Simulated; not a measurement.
# InH₃ (triplet): wave-function methods side by side at distance In1–H2 = 2.101 Å, def2-SVP

Aim: climb from Hartree-Fock through coupled cluster and multireference methods for InH₃ (triplet) at one geometry and basis, and see what each rung misses.

The runs use an electronic-structure code, Gaussian basis; def2-SVP, core rule «outside noble gas», up to 9 orbitals frozen.

To be run: UHF; CCSD(T) on ROHF; CCSD(T) on UHF; BCCD(T) on ROHF; CISD; CCSDT(Q) on ROHF; CCSDT(Q) on UHF; CASSCF and MRCISD+Q, 4 electrons in 4 orbitals; CASSCF and NEVPT2, 4 electrons in 4 orbitals; CASSCF and MRCISD+Q, 6 electrons in 7 orbitals; CASSCF and NEVPT2, 6 electrons in 7 orbitals; Full CI.

32 further runs of the same task are left out: 6 for a known fault of the program, 20 that didn't finish, 6 set aside as unsound or not needed.

**1. The system**

The geometry derives from a PBE0/def2-TZVP stationary point (not a proven minimum). One bond is set to the value named and the two fragments are kept rigid. No spin-orbit coupling is included. Elements past krypton take def2 core potentials.

4 atoms, charge 0, spin multiplicity 3.

Atoms are counted from 1 here; the program's logs count them from 0.

Bond lengths: In1–H2 2.101 Å, H3–H4 0.769 Å.

In the tables R marks a restricted open-shell determinant and U an unrestricted one; 'pair' is the active space of 4 electrons in 4 orbitals; 'valence' is the active space of 6 electrons in 7 orbitals; energies count from the table's Hartree-Fock row.

**2. UHF**

in.yaml

```yaml
crystal:
  periodic: [false, false, false]
  atoms:
    - {symbol: In, position_ang: [0.000000, 0.019928, -0.038062]}
    - {symbol: H, position_ang: [0.000000, -2.061735, -0.322456]}
    - {symbol: H, position_ang: [0.384545, -0.104146, 2.329142]}
    - {symbol: H, position_ang: [-0.384545, -0.104146, 2.329142]}
basis:
  gaussian: {orbitals: def2-SVP}
magnetization: {spin_polarized: true, initial_magnetization: 2}
hamiltonian: {xc: hf}
output: {orbitals: {seedname: orbitals}}
```

Command:

```
dft run in.yaml --threads 1 --pin off --events-out ev --progress --plain --max-ram 2393MiB
```

What it wrote:

```text
Functional definition: HF
  name "HF"
  cite "Fock, Z. Phys. 61, 126 (1930) doi:10.1007/BF01340294"
  parent pbe
  exchange = exact_x
  correlation = 0
494 factors; integrals over basis functions are off by at most 6.3e-4 eV
mean field evaluation 1: about -5191.9964 eV, gradient 6.3e0 eV
mean field evaluation 2: about -5192.0221 eV, gradient 6.3e0 eV
mean field evaluation 4: about -5192.8510 eV, gradient 1.0e0 eV
mean field evaluation 8: about -5192.8828 eV, gradient 8.4e-4 eV
mean field evaluation 16: about -5192.6728 eV, gradient 1.0e0 eV
mean field -5192.88283071 eV, -190.8349241663 hartree, gradient 5.5e-5 eV, S^2 2.072069; 0 other end points of the search recorded, 0 dependent functions left out
reference -5192.88283071 eV, -190.8349241663 hartree; 13, 11 occupied and 28, 30 virtual orbitals, 494 factors
Total energy: -5192.88283071 eV, -190.8349241663 hartree
```

It took 1.9 s on 1 thread of AMD EPYC, shared host.

From the report: ⟨S²⟩ of the determinant 2.072 (pure triplet: 2.00).

**3. CCSD(T) on ROHF**

in.yaml: that of step 2 with these lines changed.

```diff
@@ -9,4 +9,4 @@
   gaussian: {orbitals: def2-SVP}
-magnetization: {spin_polarized: true, initial_magnetization: 2}
-hamiltonian: {xc: hf}
-output: {orbitals: {seedname: orbitals}}
+magnetization: {spin_polarized: false, initial_magnetization: 2}
+correlation: {method: ccsd_t, electrons: outside_noble_gas}
+output: {forces: true}
```

Launched as before.

What it wrote (excerpt; [...] marks lines left out):

```text
Functional definition: HF
  name "HF"
  cite "Fock, Z. Phys. 61, 126 (1930) doi:10.1007/BF01340294"
  parent pbe
[...]
494 factors; integrals over basis functions are off by at most 6.3e-4 eV
[...]
mean field -5192.61845392 eV, -190.8252084985 hartree, gradient 2.7e-6 eV, S^2 2.000000; 4 other end points of the search recorded, 0 dependent functions left out
determinant -5192.61845392 eV, -190.8252084985 hartree, with singles and doubles -5195.13784681 eV, -190.9177944795 hartree
determinant -5191.35095579 eV, -190.7786288012 hartree, with singles and doubles -5193.92368726 eV, -190.8731749390 hartree
determinant -5190.44412035 eV, -190.7453032133 hartree, with singles and doubles -5192.74377571 eV, -190.8298139892 hartree
9 core orbitals not correlated: weight in the atoms' cores, before any rotation towards them, 0.998 or more for the frozen orbitals, at most 0.002 for the correlated occupied ones
reference -5192.61845392 eV, -190.8252084985 hartree; 4, 2 occupied and 28, 30 virtual orbitals, 494 factors
second order -1.74404411 eV of doubles, -0.05945770 eV of singles
cycle   1  -2.49188823 eV  change   -8.8e-2 eV  update   1.6e-2
[...]
cycle  12  -2.50183683 eV  change   -9.3e-8 eV  update   3.5e-7
perturbative correction -0.04539804 eV, -0.0016683473 hartree
[...]
Total energy: -5195.16568880 eV, -190.9188176536 hartree
Atom 0 at     0.000000     0.019928    -0.038062 Å, force     0.000000    -1.178156    -0.502607 eV/Å
Atom 1 at     0.000000    -2.061735    -0.322456 Å, force     0.000000     1.202027     0.171638 eV/Å
Atom 2 at     0.384545    -0.104146     2.329142 Å, force     0.108544    -0.011935     0.165485 eV/Å
Atom 3 at    -0.384545    -0.104146     2.329142 Å, force    -0.108544    -0.011935     0.165485 eV/Å
Dipole moment:     0.000000     0.146414     0.165150 e Å
```

Wall time 8 s (1 thread of AMD EPYC, shared host).

From the report: correlation -2.5472 eV; T1 0.052; largest double amplitude 0.12.

**4. CCSD(T) on UHF**

in.yaml: that of step 3 with these lines changed.

```diff
@@ -9,3 +9,3 @@
   gaussian: {orbitals: def2-SVP}
-magnetization: {spin_polarized: false, initial_magnetization: 2}
+magnetization: {spin_polarized: true, initial_magnetization: 2}
 correlation: {method: ccsd_t, electrons: outside_noble_gas}
```

Same command.

What it wrote (excerpt; [...] marks lines left out):

```text
Functional definition: HF
  name "HF"
  cite "Fock, Z. Phys. 61, 126 (1930) doi:10.1007/BF01340294"
  parent pbe
[...]
494 factors; integrals over basis functions are off by at most 6.3e-4 eV
[...]
mean field -5192.88283071 eV, -190.8349241663 hartree, gradient 2.6e-6 eV, S^2 2.072069; 4 other end points of the search recorded, 0 dependent functions left out
determinant -5192.88283071 eV, -190.8349241663 hartree, with singles and doubles -5195.17880516 eV, -190.9192996708 hartree
determinant -5191.62074403 eV, -190.7885433362 hartree, with singles and doubles -5193.96434151 eV, -190.8746689551 hartree
determinant -5190.50479476 eV, -190.7475329568 hartree, with singles and doubles -5192.74813274 eV, -190.8299741072 hartree
9 core orbitals not correlated: weight in the atoms' cores, before any rotation towards them, 0.998 or more for the frozen orbitals, at most 0.002 for the correlated occupied ones
reference -5192.88283071 eV, -190.8349241663 hartree; 4, 2 occupied and 28, 30 virtual orbitals, 494 factors
second order -1.60196264 eV of doubles, -0.00000000 eV of singles
cycle   1  -2.26464405 eV  change   -1.1e-1 eV  update   1.6e-2
[...]
cycle  12  -2.27008246 eV  change    2.1e-7 eV  update   5.2e-7
perturbative correction -0.03267105 eV, -0.0012006388 hartree
[...]
Total energy: -5195.18558421 eV, -190.9195487966 hartree
Atom 0 at     0.000000     0.019928    -0.038062 Å, force    -0.000000    -1.201585    -0.503064 eV/Å
Atom 1 at     0.000000    -2.061735    -0.322456 Å, force     0.000000     1.225497     0.175068 eV/Å
Atom 2 at     0.384545    -0.104146     2.329142 Å, force     0.106188    -0.011956     0.163998 eV/Å
Atom 3 at    -0.384545    -0.104146     2.329142 Å, force    -0.106188    -0.011956     0.163998 eV/Å
Dipole moment:     0.000000     0.149891     0.165751 e Å
```

It took 9 s on 1 thread of AMD EPYC, shared host.

From the report: ⟨S²⟩ of the determinant 2.072 (pure triplet: 2.00); correlation -2.3028 eV; T1 0.028; largest double amplitude 0.10.

**5. BCCD(T) on ROHF**

in.yaml: that of step 4 with these lines changed.

```diff
@@ -9,4 +9,3 @@
   gaussian: {orbitals: def2-SVP}
-magnetization: {spin_polarized: true, initial_magnetization: 2}
-correlation: {method: ccsd_t, electrons: outside_noble_gas}
-output: {forces: true}
+magnetization: {spin_polarized: false, initial_magnetization: 2}
+correlation: {method: bccd_t, electrons: outside_noble_gas}
```

The command is unchanged.

What it wrote (excerpt; [...] marks lines left out):

```text
Functional definition: HF
  name "HF"
  cite "Fock, Z. Phys. 61, 126 (1930) doi:10.1007/BF01340294"
  parent pbe
[...]
494 factors; integrals over basis functions are off by at most 6.3e-4 eV
[...]
mean field -5192.61845392 eV, -190.8252084985 hartree, gradient 2.7e-6 eV, S^2 2.000000; 4 other end points of the search recorded, 0 dependent functions left out
determinant -5192.61845392 eV, -190.8252084985 hartree, with singles and doubles -5195.13784681 eV, -190.9177944795 hartree
determinant -5191.35095579 eV, -190.7786288012 hartree, with singles and doubles -5193.92368726 eV, -190.8731749390 hartree
determinant -5190.44412035 eV, -190.7453032133 hartree, with singles and doubles -5192.74377571 eV, -190.8298139892 hartree
9 core orbitals not correlated: weight in the atoms' cores, before any rotation towards them, 0.998 or more for the frozen orbitals, at most 0.002 for the correlated occupied ones
reference -5192.61845392 eV, -190.8252084985 hartree; 4, 2 occupied and 28, 30 virtual orbitals, 494 factors
second order -1.74404411 eV of doubles, -0.05945770 eV of singles
cycle   1  -2.51134147 eV  change   -1.1e-1 eV  update   2.2e-2
[...]
cycle  11  -2.51051350 eV  change   -1.5e-6 eV  update   3.6e-6
perturbative correction -0.03749003 eV, -0.0013777333 hartree
Total energy: -5195.16645745 eV, -190.9188459011 hartree
```

Wall time 7.5 s (1 thread of AMD EPYC, shared host).

From the report: correlation -2.5480 eV; largest double amplitude 0.11.

**6. CISD**

in.yaml: that of step 5 with these lines changed.

```diff
@@ -10,2 +10,2 @@
 magnetization: {spin_polarized: false, initial_magnetization: 2}
-correlation: {method: bccd_t, electrons: outside_noble_gas}
+correlation: {active_space: {ras: {orbitals: [2, 2, 28], electrons: 6, max_holes: 2, max_particles: 2}, fixed_orbitals: true}}
```

Same command.

What it wrote:

```text
Functional definition: HF
  name "HF"
  cite "Fock, Z. Phys. 61, 126 (1930) doi:10.1007/BF01340294"
  parent pbe
  exchange = exact_x
  correlation = 0
494 factors; integrals over basis functions are off by at most 6.3e-4 eV
mean field evaluation 1: about -5191.9865 eV, gradient 6.8e0 eV
mean field evaluation 2: about -5192.0101 eV, gradient 6.8e0 eV
mean field evaluation 4: about -5192.5528 eV, gradient 9.4e-1 eV
mean field evaluation 8: about -5192.5761 eV, gradient 4.2e-1 eV
mean field evaluation 16: about -5192.6185 eV, gradient 8.8e-5 eV
mean field -5192.61845392 eV, -190.8252084985 hartree, gradient 2.7e-6 eV, S^2 2.000000; 2 other end points of the search recorded, 0 dependent functions left out
reference -5192.61845392 eV, -190.8252084985 hartree; 13, 11 occupied and 28, 30 virtual orbitals, 494 factors
state -5195.02283499 eV, -190.9135678731 hartree
Total energy: -5195.02283499 eV, -190.9135678731 hartree
```

Wall time 3 s (1 thread of AMD EPYC, shared host).

From the report: 15,862 determinants.

**7. CCSDT(Q) on ROHF**

in.yaml: that of step 6 with these lines changed.

```diff
@@ -10,2 +10,2 @@
 magnetization: {spin_polarized: false, initial_magnetization: 2}
-correlation: {active_space: {ras: {orbitals: [2, 2, 28], electrons: 6, max_holes: 2, max_particles: 2}, fixed_orbitals: true}}
+correlation: {method: ccsdt_q, electrons: outside_noble_gas}
```

The command is unchanged.

What it wrote (excerpt; [...] marks lines left out):

```text
Functional definition: HF
  name "HF"
  cite "Fock, Z. Phys. 61, 126 (1930) doi:10.1007/BF01340294"
  parent pbe
[...]
873 factors; integrals over basis functions are off by at most 2.2e-7 eV
[...]
mean field -5192.61849936 eV, -190.8252101682 hartree, gradient 3.1e-6 eV, S^2 2.000000; 4 other end points of the search recorded, 0 dependent functions left out
[...]
determinant -5192.61849936 eV, -190.8252101682 hartree, with singles and doubles -5195.13789538 eV, -190.9177962644 hartree
determinant -5191.35100755 eV, -190.7786307035 hartree, with singles and doubles -5193.92375099 eV, -190.8731772810 hartree
determinant -5190.44419390 eV, -190.7453059162 hartree, with singles and doubles -5192.74384824 eV, -190.8298166547 hartree
9 core orbitals not correlated: weight in the atoms' cores, before any rotation towards them, 0.998 or more for the frozen orbitals, at most 0.002 for the correlated occupied ones
reference -5192.61849936 eV, -190.8252101682 hartree; 4, 2 occupied and 28, 30 virtual orbitals, 873 factors
second order -1.74405197 eV of doubles, -0.05945833 eV of singles
cycle   1  -2.22544127 eV  change   -4.2e-1 eV  update   7.0e-2
[...]
cycle  16  -2.56279012 eV  change   -4.5e-7 eV  update   1.6e-7
perturbative correction -0.00075742 eV, -0.0000278345 hartree
Total energy: -5195.18204690 eV, -190.9194188026 hartree
```

Run time: 22 s. Hardware: 1 thread of AMD EPYC, shared host.

From the report: correlation -2.5635 eV; T1 0.054; largest double amplitude 0.13.

**8. CCSDT(Q) on UHF**

in.yaml: that of step 7 with these lines changed.

```diff
@@ -9,3 +9,3 @@
   gaussian: {orbitals: def2-SVP}
-magnetization: {spin_polarized: false, initial_magnetization: 2}
+magnetization: {spin_polarized: true, initial_magnetization: 2}
 correlation: {method: ccsdt_q, electrons: outside_noble_gas}
```

Same command.

What it wrote (excerpt; [...] marks lines left out):

```text
Functional definition: HF
  name "HF"
  cite "Fock, Z. Phys. 61, 126 (1930) doi:10.1007/BF01340294"
  parent pbe
[...]
873 factors; integrals over basis functions are off by at most 2.2e-7 eV
[...]
mean field -5192.88287897 eV, -190.8349259396 hartree, gradient 4.9e-6 eV, S^2 2.072070; 4 other end points of the search recorded, 0 dependent functions left out
determinant -5192.88287897 eV, -190.8349259396 hartree, with singles and doubles -5195.17885483 eV, -190.9193014962 hartree
determinant -5191.62079893 eV, -190.7885453538 hartree, with singles and doubles -5193.96439579 eV, -190.8746709498 hartree
determinant -5190.50487059 eV, -190.7475357436 hartree, with singles and doubles -5192.74820293 eV, -190.8299766866 hartree
9 core orbitals not correlated: weight in the atoms' cores, before any rotation towards them, 0.998 or more for the frozen orbitals, at most 0.002 for the correlated occupied ones
reference -5192.88287897 eV, -190.8349259396 hartree; 4, 2 occupied and 28, 30 virtual orbitals, 873 factors
second order -1.60196759 eV of doubles, -0.00000000 eV of singles
cycle   1  -2.00001019 eV  change   -4.0e-1 eV  update   6.5e-2
[...]
cycle  15  -2.31704279 eV  change    1.4e-7 eV  update   3.7e-7
perturbative correction -0.00066997 eV, -0.0000246208 hartree
Total energy: -5195.20059172 eV, -190.9201003123 hartree
```

It took 20 s on 1 thread of AMD EPYC, shared host.

From the report: ⟨S²⟩ of the determinant 2.072 (pure triplet: 2.00); correlation -2.3177 eV; T1 0.028; largest double amplitude 0.11.

(Part 1 of 2 ends here.)
